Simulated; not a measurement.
## HfO2: equation of state with PBE

Crystal: HfO2.

```xyz
12
Lattice="5.2195 0.0000 0.0000 0.0000 5.0048 0.0000 0.0000 0.0000 5.0327" Properties=species:S:1:pos:R:3 pbc="T T T"
Hf    5.0472    3.6661    3.7314
Hf    2.7820    3.6661    1.2151
Hf    2.4375    1.3387    3.7314
Hf    0.1723    1.3387    1.2151
O     3.2994    4.6477    4.4251
O     4.5298    4.6477    1.9087
O     1.2211    2.7020    2.4776
O     1.3886    2.7020    4.9939
O     3.9984    2.3028    4.9939
O     3.8308    2.3028    2.4776
O     0.6896    0.3571    4.4251
O     1.9201    0.3571    1.9087
```

Measurements of this composition are mostly on another form, of space group No. 14.

```
Program             : unnamed code
Task                : equation of state
Functional          : PBE
Potentials or basis : built-in PAW
Cutoff              : 420 eV
Density cutoff      : 1680 eV
k mesh              : 5 × 6 × 5
Occupations         : fermi-dirac, width 0.05 eV
Spin                : no spin polarisation
```

```yaml
Equilibrium_volume: 11.37 Å³/atom
Bulk_modulus_at_fixed_shape_and_positions: 241 GPa
Pressure_derivative_of_the_bulk_modulus: 4.2
```

Energy against volume, from the lowest point:
| volume (Å³/atom) | energy (meV/atom) |
| --- | --- |
| 10.298 | 90.76 |
| 10.517 | 55.47 |
| 10.736 | 29.66 |
| 10.955 | 12.33 |
| 11.175 | 2.70 |
| 11.394 | 0.00 |
| 11.613 | 3.63 |

All runs of the series together: 73 s on 4 threads of Arm Neoverse V2, on a shared host.

Caveat: the cell was scaled at fixed shape and fractional positions, which overstates the stiffness of a crystal with free parameters, most of all of layers and chains. The run has no spin-orbit coupling, so splittings on Hf are missing.
